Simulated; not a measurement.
# MoS2: optics runs under varied settings

Aim: run 4 optics inputs for MoS2 as typed, and read from each log whether it ends well.

Program: an electronic-structure code. Level of theory: plane waves, PAW; the settings change from run to run, as each input shows. These are calculated values, not measurements.

**1. The system as given**

Symmetry: P6_3/mmc, No. 194, hexagonal system. The conventional cell has a = 3.173 Å, b = 3.173 Å, c = 12.436 Å, α = 90.00°, β = 90.00°, γ = 120.00°. Around Mo (site symmetry -6m2) lie 6 S at 2.40 Å. S (site symmetry 3m) is surrounded by 3 Mo at 2.40 Å.

Structure file:

```cif
data_structure
_symmetry_space_group_name_H-M 'P6_3/mmc'
_symmetry_Int_Tables_number 194
_cell_length_a 3.1730
_cell_length_b 3.1730
_cell_length_c 12.4359
_cell_angle_alpha 90.000
_cell_angle_beta 90.000
_cell_angle_gamma 120.000
_cell_volume 108.43
loop_
_atom_site_label
_atom_site_type_symbol
_atom_site_symmetry_multiplicity
_atom_site_Wyckoff_symbol
_atom_site_fract_x
_atom_site_fract_y
_atom_site_fract_z
_atom_site_occupancy
Mo1 Mo 2 c 0.33333 0.66667 0.25000 1
S1 S 4 f 0.33333 0.66667 0.62490 1
```

The cell was relaxed beforehand with r2SCAN+rVV10; those runs aren't shown. No spin polarisation is used; should the compound be magnetic, its bands and low-energy spectrum would differ.

For scale, an earlier run with the standard settings (PBE, 12×12×2, gaussian width 0.1 eV, scissors 0 eV) gave ε∞ 16.00 (xx, yy), 9.53 (zz); tallest peak of ε₂: 22.2 at 2.85 eV.

**2. Try 1**

Contents of input.yaml:

```yaml
crystal:
  lattice:
    - [3.1730194941, 0.0, 0.0]
    - [-1.586509747, 2.7479154886, 0.0]
    - [0.0, 0.0, 12.4359056939]
  atoms:
    - { symbol: Mo, position: [0.3333333333, 0.6666666667, 0.25] }
    - { symbol: Mo, position: [0.6666666667, 0.3333333333, 0.75] }
    - { symbol: S, position: [0.3333333333, 0.6666666667, 0.6249005388] }
    - { symbol: S, position: [0.6666666667, 0.3333333333, 0.1249005388] }
    - { symbol: S, position: [0.3333333333, 0.6666666667, 0.8750994612] }
    - { symbol: S, position: [0.6666666667, 0.3333333333, 0.3750994612] }
kpoints:
  mp_grid: { grid: [6, 6, 2] }
hamiltonian:
  xc: r2scan
scf:
  occupations: { method: fixed }
output:
  optics:
    e_range: [0.5, 10]
    de: 0.1
    sigma: 5
    scissors: 0
    scheme: fermi_dirac
    bands: auto
  write_density: true
  write_potential: true
  elf: true
  volumetric_format: npy
```

On the command line:

```
$ dft run input.yaml --threads 4 --pin off --max-ram 5529MiB --backend cpu --events-out ev --progress --plain --runs-dir out
```

Log:

```text
Warning: RAYON_NUM_THREADS=4 ignored (pool sized by the plan → 4); use --threads N
Engine: dft, aarch64-unknown-linux-gnu
Pseudopotentials: kind: paw
Pseudopotential: Mo, paw, valence charge 14, recommended cutoff 500 eV (meta_gga), Mo.paw
Pseudopotential: S, paw, valence charge 6, recommended cutoff 500 eV (meta_gga), S.paw
Functional definition: r2SCAN
  parameter k0 = 0.174
  parameter k1 = 0.065
  parameter a1 = 4.9479
  exchange = r2scan_x(k0 = k0, k1 = k1, a1 = a1)
  correlation = r2scan_c
Crystal: 6 atoms, lattice volume = 108.431 Å³
Basis set: ecut = 500 eV, 2763 PW (Γ), exchange–correlation on 96×96×384 points (64 copies of the dense FFT grid, shifted against one another)
Bands: 32, of which v1, the nominal top of the filled ones, is band 26 counted from 1 (25 counted from 0)
Symmetry: 24 space group operations
Space group: P63/mmc (ITA 194), of the structure as read, at distance tolerance 4.8e-5 Å
k-points: 14 of 72
Non-local potential: Mo, projectors of the file, l = 0: 3, l = 1: 2, l = 2: 2, l = 3: 1
Non-local potential: S, projectors of the file, l = 0: 2, l = 1: 2, l = 2: 2
PAW form: soft (Blöchl's): semilocal exchange-correlation on the pseudo side does not see the compensation charge
PAW frozen core: Mo, regenerated for the run's functional (the file was generated under x = pbe(κ = 0.804, μ = 0.2195149727645171), c = pbe(β = 0.06672455060314922))
PAW frozen core: S, regenerated for the run's functional (the file was generated under x = pbe(κ = 0.804, μ = 0.2195149727645171), c = pbe(β = 0.06672455060314922))
PAW one-centre angular grid: Mo, 590 points (default); XC on 160 Gauss nodes
PAW one-centre angular grid: S, 302 points (default); XC on 160 Gauss nodes
Initial density: superposition of atomic densities (neutral atoms: chi_scale 0, normalization atom), corrected by the library's trained network
Initial wavefunctions: pseudopotential atomic-orbital guess
Functional: x = r2scan, c = r2scan; τ floored in thin density (d = 2e-4 eV/Å³)
SCF iter   1: F=—  HF=-13564.212212 eV  |F-HF|=—  |Δ(HF+E_count)|=         —  Δρ=1.02e-2  dr2=1.43e-1  dr2_τ=1.02e-1  ethr=1.77e-3  ⟨swp⟩=5.4  Hψ=1739  notcnv=0  defer=38
preconditioner: auto → Resta (q_TF=auto, 2.414 Å⁻¹)  ε∞=7.7  [insulator: Δε(μ)=1.021 eV  Ē_g=8.264 eV  n_scr=26 (ndim 8)  ℏωp=21.4 eV  f_vac=0.022  ε∞_Penn≈7.7]
SCF iter   2: F=—  HF=-13564.292908 eV  |F-HF|=—  |Δ(HF+E_count)|=   8.07e-2  Δρ=5.13e-3  dr2=1.13e-2  dr2_τ=4.91e-3  ethr=2.76e-4  ⟨swp⟩=2.2  Hψ=818  notcnv=0  defer=51
SCF iter   3: F=—  HF=-13564.297581 eV  |F-HF|=—  |Δ(HF+E_count)|=   4.67e-3  Δρ=2.93e-3  dr2=4.63e-3  dr2_τ=3.15e-4  ethr=2.17e-5  ⟨swp⟩=2.1  Hψ=632  notcnv=0  defer=54
SCF iter   4: F=—  HF=-13564.300517 eV  |F-HF|=—  |Δ(HF+E_count)|=   2.94e-3  Δρ=2.72e-4  dr2=9.93e-5  dr2_τ=9.10e-6  ethr=8.91e-6  ⟨swp⟩=3.5  Hψ=810  notcnv=0  defer=54
SCF iter   5: F=—  HF=-13564.300536 eV  |F-HF|=—  |Δ(HF+E_count)|=   1.89e-5  Δρ=8.99e-5  dr2=2.28e-5  dr2_τ=1.27e-6  ethr=1.91e-7  ⟨swp⟩=2.9  Hψ=785  notcnv=0  defer=52
SCF iter   6: F=—  HF=-13564.300541 eV  |F-HF|=—  |Δ(HF+E_count)|=   5.35e-6  Δρ=1.92e-5  dr2=6.81e-7  dr2_τ=4.32e-8  ethr=4.39e-8  ⟨swp⟩=2.0  Hψ=604  notcnv=0  defer=20
SCF iter   7: F=—  HF=-13564.300542 eV  |F-HF|=—  |Δ(HF+E_count)|=   1.10e-6  Δρ=4.07e-6  dr2=1.90e-8  dr2_τ=5.88e-10  ethr=1.31e-9  ⟨swp⟩=2.0  Hψ=669  notcnv=0  defer=20
SCF iter   8: F=—  HF=-13564.300542 eV  |F-HF|=—  |Δ(HF+E_count)|=   1.41e-8  Δρ=1.06e-6  dr2=1.40e-9  dr2_τ=8.03e-11  ethr=3.66e-11  ⟨swp⟩=2.0  Hψ=678  notcnv=0  defer=20
SCF iter   9: F=—  HF=-13564.300542 eV  |F-HF|=—  |Δ(HF+E_count)|=   1.16e-9  Δρ=1.31e-7  dr2=2.47e-11  dr2_τ=2.11e-12  ethr=2.69e-12  ⟨swp⟩=2.0  Hψ=680  notcnv=0  defer=20
SCF iter  10: F=-13564.300542 eV  HF=-13564.300542 eV  |F-HF|=0.00e0  |Δ(HF+E_count)|=  1.64e-11  Δρ=3.32e-8  dr2=1.82e-12  dr2_τ=8.10e-14  ethr=1.00e-12  ⟨swp⟩=8.6  Hψ=1480  notcnv=0
SCF 1 converged in 10 iterations: F = -13564.300542 eV  dr2 = 1.82e-12
NSCF: frozen V_eff on 14 k-points
Optics k sum: 0 of 14 k-points
[...]
output.optics: what the bands over the 249 summed would add to eps1, eps2 and the energy-loss function is held between a lower and an upper bound (2 Lanczos steps). eps1, eps2 and their loss function (loss_summed_bands) are given on every row as the summed bands alone make them. Along an axis, on a row where the two bounds hold the loss function to about 1 % of the greater of itself and 0.5 % of |1/eps|, its cell (loss_completed) is given, with the completed eps1 and eps2 that it is formed of (a cell that is left empty reads nan in the table and null in the record). The two bounds hold it so along every axis on all 96 rows up to 10.000 eV. Under auto the run first worked up to 33.590 eV and, since the loss function's greatest value, with its upper flank down to half of it, did not stand under that energy, then up to 36.800 eV. The run works to bound the rows up to 36.800 eV and no higher ones: a peak of the loss function over that energy may be left empty with no warning. To have the run work for it, set output.optics.bands.spectra_wanted_up_to to a higher energy. perfect_screening_sum, loss_f_sum_n_eff and, beside carriers, perfect_screening_limit are those of loss_summed_bands: over the bounded function the two sums would run over rows that are not all bounded, and lack what the bands left out lay past the top of the energy grid. Bounded is said of the bands left out alone, which are those that the basis at basis.ecutwfc holds: it says nothing of that cutoff, of the k-point mesh, of what the sum inside its cells errs by (eps2_relative_error), of the factors of all_electron_strengths, nor of how far the SCF is converged. The bands left out are taken at the k-points, and what their mean over the points' cells stands off that by is in neither bound: the run's estimate of it, which the test of a row counts in, is 0.00 % of |eps| at the most among the values given; where the mean stood off by over 0.5 % the points' spread read 0.1 to 3 times that
SCF converged after 10 iterations
Free energy (F): -13564.300542 eV
Harris-Foulkes:  -13564.300542 eV  (|F-HF|=0.00e0)
Internal energy: -13564.300542 eV  (E = F + TS)
E sigma→0 (E₀):  -13564.300542 eV
Fermi energy:    10.598878 eV
--- Per-component energies (eV) ---
  E_band       = -361.272782
  E_kinetic    = 1309.746373
  E_local      = -4019.472298  (includes V_loc(G=0)·N_el)
  E_nonlocal   = 396.943381
  E_hartree    = 1550.247381
  E_xc         = -725.384197
  E_vxc        = -892.148867  (∫ρ·V_xc dr)
  E_paw        = -8871.677610  (= ΣΔE_a)
  E_vpaw       = -308.302030  (= ΣTr[D̂ρ^β])
  E_aug_tail   = 0.000019  (compensation charges beyond the density's cutoff)
  E_vtau       = 51.465820  (kinetic-family band-sum trace: ∫τ·v_τ [+ j·A + Jᵃ·Aᵃ] dr)
  E_ewald      = -3203.822117
  E_core_change = -0.881474  (= ΣΔE_core)
  E_smearing   = -0.000000  (= −TS)
  E_closure    = -0.000000  (closes the sum)
  Σ components = -13564.300542   (vs F -13564.300542, Δ=0.00e0)
--- Band table (eV; the first three rows and the last of 14) ---
  k-point 0: bands = ["-52.9184", "-52.9184", "-26.3235", "-26.3234", "-26.0994", "-26.0994", "-26.0994", "-26.0994", "-5.0573", "-4.8221", "-3.7383", "-3.3454", "3.5022", "4.4792", "7.0428", "7.0998", "7.0998", "7.1120", "7.1120", "8.2417", "8.2417", "8.2829", "8.2829", "9.2351", "9.4818", "10.5989", "12.8428", "12.8428", "12.8667", "12.8667", "13.0265", "13.0265"]
  k-point 1: bands = ["-52.9184", "-52.9184", "-26.3234", "-26.3234", "-26.0994", "-26.0994", "-26.0994", "-26.0994", "-4.9543", "-4.9543", "-3.5295", "-3.5295", "3.9198", "3.9198", "7.1058", "7.1058", "7.1058", "7.1058", "7.9424", "7.9424", "8.2623", "8.2623", "8.2623", "8.2623", "10.3091", "10.3091", "12.8483", "12.8483", "12.8483", "12.8483", "13.1093", "13.1093"]
  k-point 2: bands = ["-52.9077", "-52.9077", "-26.3022", "-26.3021", "-26.2042", "-26.2042", "-26.1232", "-26.1231", "-4.6378", "-4.4100", "-3.5501", "-3.2040", "3.9446", "4.8825", "6.3072", "6.3098", "6.3719", "7.1051", "7.5119", "7.5434", "7.6621", "7.7159", "8.4230", "9.3174", "9.4102", "9.8291", "12.2410", "12.5983", "12.6484", "12.7852", "12.7952", "12.9248"]
  k-point 13: bands = ["-52.8700", "-52.8700", "-26.4086", "-26.4086", "-26.3603", "-26.3603", "-26.2271", "-26.2271", "-2.6890", "-2.6890", "-2.6226", "-2.6226", "4.2025", "4.2025", "5.0313", "5.0313", "5.6335", "5.6335", "5.9971", "5.9971", "6.9848", "6.9848", "7.5859", "7.5859", "9.8596", "9.8596", "11.6779", "11.6779", "13.1086", "13.1086", "13.6671", "13.6671"]
```

Run time: 56 s. Hardware: 4 threads of Arm Neoverse V1, shared host; peak memory 1.6 GiB.

From the head of optics.tsv:

```
# eps_inf(xx yy zz) = 5.442681 5.442681 5.296176
# eps_inf_bands = all
# eps_inf_summed_bands(xx yy zz) = 5.439983 5.439983 5.293466
# eps_inf_completed(xx yy zz) = 5.442681 5.442681 5.296176
# eps2_relative_error = 0.0001
# eps_inf_relative_error = 0.0038
# f_sum_n_eff(xx yy zz) = 48.827902 48.827902 48.835136 of n_electrons = 52.000000
# n_bands = 249
# n_bands_set_by = photon_energy
# valid_up_to_ev = 32.805925
# least_direct_gap_ev = 1.740940e0 at k(fractional) = 0.333333 0.333333 0.000000, k_point = 12, channel = 0, bands = 25 26 (counted from 0)
```

The dielectric function from optics.tsv (yy equals xx), one row in 3:

```tsv
E (eV)	ε₂ xx	ε₂ zz	ε₁ xx	ε₁ zz
0.50	0.29	0.27	5.43	5.28
0.80	0.47	0.42	5.41	5.27
1.10	0.64	0.58	5.37	5.24
1.40	0.81	0.74	5.33	5.21
1.70	0.98	0.89	5.28	5.17
2.00	1.15	1.04	5.23	5.12
2.30	1.31	1.19	5.16	5.07
2.60	1.46	1.33	5.08	5.00
2.90	1.61	1.47	5.00	4.94
3.20	1.75	1.61	4.91	4.86
3.50	1.89	1.74	4.81	4.78
3.80	2.02	1.87	4.71	4.69
4.10	2.14	1.99	4.60	4.60
4.40	2.26	2.11	4.49	4.50
4.70	2.37	2.22	4.37	4.40
5.00	2.47	2.32	4.25	4.29
5.30	2.56	2.42	4.12	4.18
5.60	2.65	2.51	3.99	4.07
5.90	2.72	2.60	3.86	3.95
6.20	2.79	2.68	3.73	3.83
6.50	2.86	2.75	3.60	3.71
6.80	2.91	2.82	3.46	3.58
7.10	2.96	2.88	3.33	3.45
7.40	3.00	2.93	3.19	3.33
7.70	3.03	2.97	3.06	3.20
8.00	3.05	3.01	2.92	3.07
8.30	3.07	3.04	2.79	2.94
8.60	3.09	3.07	2.66	2.81
8.90	3.09	3.09	2.54	2.68
9.20	3.09	3.10	2.41	2.56
9.50	3.09	3.11	2.29	2.43
9.80	3.08	3.11	2.17	2.31
```

Tallest peaks of ε₂ (mean of the periodic axes): 3.1 at 9.30 eV.

What is wrong: The run ends without an error, but its result can't be used. A broadening of 5 eV washes out every line. Cure: take about 0.1 eV.

**3. Try 2**

Edit input.yaml of step 2 so:

```diff
@@ -15,3 +15,3 @@
 hamiltonian:
-  xc: r2scan
+  xc: pbe
 scf:
@@ -20,7 +20,7 @@
   optics:
-    e_range: [0.5, 10]
+    e_range: [2, 30]
     de: 0.1
-    sigma: 5
+    sigma: 0.03
     scissors: 0
-    scheme: fermi_dirac
+    scheme: gaussian
     bands: auto
```

On the command line:

```
$ dft run input.yaml --threads 4 --pin off --max-ram 5529MiB --backend cpu --events-out ev --progress --plain --runs-dir out
```

Log:

```text
Warning: RAYON_NUM_THREADS=4 ignored (pool sized by the plan → 4); use --threads N
[... 2 set-up lines as earlier in the session ...]
Pseudopotential: Mo, paw, valence charge 14, recommended cutoff 420 eV (normal), Mo.paw
Pseudopotential: S, paw, valence charge 6, recommended cutoff 420 eV (normal), S.paw
Functional definition: PBE
  parameter kappa = 0.804
  parameter beta = 0.06672455060314922
  exchange = pbe_x(kappa = kappa, mu = beta*pi^2/3)
  correlation = pbe_c(beta = beta)
Crystal: 6 atoms, lattice volume = 108.431 Å³
Basis set: ecut = 420 eV, 2105 PW (Γ)
Bands: 32, of which v1, the nominal top of the filled ones, is band 26 counted from 1 (25 counted from 0)
[... 2 set-up lines as earlier in the session ...]
k-points: 14 of 72
[... 3 set-up lines as earlier in the session ...]
PAW one-centre angular grid: Mo, 590 points (default); XC on 64 Gauss nodes
PAW one-centre angular grid: S, 110 points (default); XC on 64 Gauss nodes
[... 2 set-up lines as earlier in the session ...]
Functional: x = pbe(κ = 0.804, μ = 0.2195149727645171), c = pbe(β = 0.06672455060314922)
SCF iter   1: F=—  HF=-13525.544252 eV  |F-HF|=—  |Δ(HF+E_count)|=         —  Δρ=5.42e-3  dr2=6.95e-3  ethr=1.77e-3  ⟨swp⟩=5.0  Hψ=1627  notcnv=0  defer=43
preconditioner: auto → Resta (q_TF=auto, 2.414 Å⁻¹)  ε∞=8.6  [insulator: Δε(μ)=0.940 eV  Ē_g=7.767 eV  n_scr=26 (ndim 8)  ℏωp=21.4 eV  f_vac=0.022  ε∞_Penn≈8.6]
SCF iter   2: F=—  HF=-13525.553538 eV  |F-HF|=—  |Δ(HF+E_count)|=   9.29e-3  Δρ=3.11e-3  dr2=2.30e-3  ethr=1.34e-5  ⟨swp⟩=2.0  Hψ=847  notcnv=0  defer=54
SCF iter   3: F=—  HF=-13525.558320 eV  |F-HF|=—  |Δ(HF+E_count)|=   4.78e-3  Δρ=2.11e-4  dr2=4.98e-5  ethr=4.43e-6  ⟨swp⟩=2.0  Hψ=686  notcnv=0  defer=54
SCF iter   4: F=—  HF=-13525.558329 eV  |F-HF|=—  |Δ(HF+E_count)|=   8.96e-6  Δρ=9.58e-5  dr2=1.42e-5  ethr=9.58e-8  ⟨swp⟩=2.3  Hψ=676  notcnv=0  defer=25
SCF iter   5: F=—  HF=-13525.558331 eV  |F-HF|=—  |Δ(HF+E_count)|=   2.00e-6  Δρ=4.24e-5  dr2=1.40e-6  ethr=2.74e-8  ⟨swp⟩=2.0  Hψ=586  notcnv=0  defer=20
SCF iter   6: F=—  HF=-13525.558332 eV  |F-HF|=—  |Δ(HF+E_count)|=   5.08e-7  Δρ=1.00e-5  dr2=1.10e-7  ethr=2.69e-9  ⟨swp⟩=2.1  Hψ=660  notcnv=0  defer=20
SCF iter   7: F=—  HF=-13525.558332 eV  |F-HF|=—  |Δ(HF+E_count)|=   1.39e-7  Δρ=2.78e-6  dr2=1.76e-8  ethr=2.12e-10  ⟨swp⟩=2.0  Hψ=669  notcnv=0  defer=20
SCF iter   8: F=—  HF=-13525.558332 eV  |F-HF|=—  |Δ(HF+E_count)|=   4.22e-9  Δρ=5.95e-7  dr2=1.23e-9  ethr=3.39e-11  ⟨swp⟩=2.0  Hψ=617  notcnv=0  defer=20
SCF iter   9: F=—  HF=-13525.558332 eV  |F-HF|=—  |Δ(HF+E_count)|=  3.27e-11  Δρ=8.30e-8  dr2=1.83e-11  ethr=2.36e-12  ⟨swp⟩=2.0  Hψ=621  notcnv=0  defer=20
SCF iter  10: F=-13525.558332 eV  HF=-13525.558332 eV  |F-HF|=7.28e-12  |Δ(HF+E_count)|=  1.27e-11  Δρ=1.82e-8  dr2=1.14e-12  ethr=1.00e-12  ⟨swp⟩=8.0  Hψ=1428  notcnv=0
SCF 1 converged in 10 iterations: F = -13525.558332 eV  dr2 = 1.14e-12
NSCF: frozen V_eff on 14 k-points
Optics k sum: 0 of 14 k-points
[...]
output.optics: what the bands over the 121 summed would add to eps1, eps2 and the energy-loss function is held between a lower and an upper bound (14 Lanczos steps). eps1, eps2 and their loss function (loss_summed_bands) are given on every row as the summed bands alone make them. Along an axis, on a row where the two bounds hold the loss function to about 1 % of the greater of itself and 0.5 % of |1/eps|, its cell (loss_completed) is given, with the completed eps1 and eps2 that it is formed of (a cell that is left empty reads nan in the table and null in the record). The two bounds hold it so along every axis on all 281 rows up to 30.000 eV. Under auto the run first worked up to 33.590 eV and, since the loss function's greatest value, with its upper flank down to half of it, did not stand under that energy, then up to 40.167 eV. The run works to bound the rows up to 40.167 eV and no higher ones: a peak of the loss function over that energy may be left empty with no warning. To have the run work for it, set output.optics.bands.spectra_wanted_up_to to a higher energy. perfect_screening_sum, loss_f_sum_n_eff and, beside carriers, perfect_screening_limit are those of loss_summed_bands: over the bounded function the two sums would run over rows that are not all bounded, and lack what the bands left out lay past the top of the energy grid. Bounded is said of the bands left out alone, which are those that the basis at basis.ecutwfc holds: it says nothing of that cutoff, of the k-point mesh, of what the sum inside its cells errs by (eps2_relative_error), of the factors of all_electron_strengths, nor of how far the SCF is converged. The bands left out are taken at the k-points, and what their mean over the points' cells stands off that by is in neither bound: the run's estimate of it, which the test of a row counts in, is 0.11 % of |eps| at the most among the values given; where the mean stood off by over 0.5 % the points' spread read 0.1 to 3 times that
SCF converged after 10 iterations
Free energy (F): -13525.558332 eV
Harris-Foulkes:  -13525.558332 eV  (|F-HF|=7.28e-12)
Internal energy: -13525.558332 eV  (E = F + TS)
E sigma→0 (E₀):  -13525.558332 eV
Fermi energy:    10.704613 eV
--- Per-component energies (eV) ---
  E_band       = -322.577796
  E_kinetic    = 1312.579998
  E_local      = -4028.240302  (includes V_loc(G=0)·N_el)
  E_nonlocal   = 398.403304
  E_hartree    = 1555.887786
  E_xc         = -757.263082
  E_vxc        = -810.359632  (∫ρ·V_xc dr)
  E_paw        = -8803.103995  (= ΣΔE_a)
  E_vpaw       = -306.736748  (= ΣTr[D̂ρ^β])
  E_aug_tail   = 0.000075  (compensation charges beyond the density's cutoff)
  E_ewald      = -3203.822117
  E_smearing   = -0.000000  (= −TS)
  E_closure    = 0.000000  (closes the sum)
  Σ components = -13525.558332   (vs F -13525.558332, Δ=0.00e0)
--- Band table (eV; the first three rows and the last of 14) ---
  k-point 0: bands = ["-50.8095", "-50.8095", "-24.9579", "-24.9578", "-24.7390", "-24.7390", "-24.7389", "-24.7389", "-4.2369", "-4.0075", "-2.9837", "-2.6005", "3.8907", "4.8264", "7.3180", "7.3848", "7.3848", "7.3958", "7.3958", "8.4924", "8.4924", "8.5313", "8.5313", "9.4585", "9.6152", "10.7046", "12.8060", "12.8060", "12.8290", "12.8290", "13.0064", "13.0064"]
  k-point 1: bands = ["-50.8095", "-50.8095", "-24.9579", "-24.9579", "-24.7390", "-24.7390", "-24.7390", "-24.7390", "-4.1367", "-4.1367", "-2.7797", "-2.7797", "4.2916", "4.2916", "7.3902", "7.3902", "7.3902", "7.3902", "8.1817", "8.1817", "8.5118", "8.5118", "8.5118", "8.5118", "10.4345", "10.4345", "12.8118", "12.8118", "12.8118", "12.8118", "13.0856", "13.0856"]
  k-point 2: bands = ["-50.7997", "-50.7997", "-24.9384", "-24.9384", "-24.8374", "-24.8374", "-24.7614", "-24.7614", "-3.8338", "-3.6116", "-2.7986", "-2.4609", "4.3188", "5.2174", "6.6097", "6.6209", "6.6693", "7.3967", "7.7867", "7.8160", "7.9325", "7.9837", "8.6557", "9.5255", "9.5550", "9.9561", "12.2188", "12.5709", "12.5935", "12.7745", "12.7837", "12.8547"]
  k-point 13: bands = ["-50.7654", "-50.7654", "-25.0294", "-25.0294", "-24.9842", "-24.9842", "-24.8698", "-24.8698", "-1.9528", "-1.9528", "-1.8807", "-1.8807", "4.5656", "4.5656", "5.3774", "5.3774", "5.9290", "5.9290", "6.3075", "6.3075", "7.2617", "7.2617", "7.8646", "7.8646", "10.0051", "10.0051", "11.7172", "11.7172", "13.0607", "13.0607", "13.6017", "13.6017"]
```

It took 53 s on 4 threads of Arm Neoverse V1, shared host; peak memory 1.1 GiB.

optics.tsv begins:

```
# eps_inf(xx yy zz) = 15.995941 15.995941 9.528839
# eps_inf_bands = all
# eps_inf_summed_bands(xx yy zz) = 15.985720 15.985720 9.518431
# eps_inf_completed(xx yy zz) = 15.995941 15.995941 9.528839
# eps2_relative_error = 0.0015
# eps_inf_relative_error = 0.0037
# f_sum_n_eff(xx yy zz) = 44.035156 44.035156 44.018443 of n_electrons = 52.000000
# n_bands = 121
# n_bands_set_by = photon_energy
# valid_up_to_ev = 41.696839
# least_direct_gap_ev = 1.633227e0 at k(fractional) = 0.333333 0.333333 0.000000, k_point = 12, channel = 0, bands = 25 26 (counted from 0)
```

The dielectric function from optics.tsv (yy equals xx), one row in 18 (narrow peaks fall between the rows):

```csv
E (eV),ε₂ xx,ε₂ zz,ε₁ xx,ε₁ zz
2.00,7.62,0.01,23.77,11.82
3.80,13.12,4.66,6.02,13.43
5.60,10.80,24.77,-3.26,-1.13
7.40,4.12,6.35,-1.96,1.26
9.20,3.31,10.10,1.76,1.23
11.00,5.15,3.49,-0.45,-2.10
12.80,2.95,2.19,-1.81,-2.37
14.60,1.93,1.74,-1.71,-1.95
16.40,1.02,0.67,-1.19,-1.34
18.20,0.50,0.37,-0.73,-0.71
20.00,0.25,0.23,-0.32,-0.32
21.80,0.18,0.20,0.00,0.02
23.60,0.20,0.13,0.19,0.18
25.40,0.16,0.20,0.36,0.35
27.20,0.16,0.15,0.50,0.48
29.00,0.13,0.14,0.59,0.53
```

Tallest peaks of ε₂ (mean of the periodic axes): 21.7 at 2.50 eV, 23.4 at 2.90 eV, 15.5 at 5.60 eV. The range starts at 2.0 eV, above the onset, so lower lines are cut off.

(Part 1 of 2 ends here.)
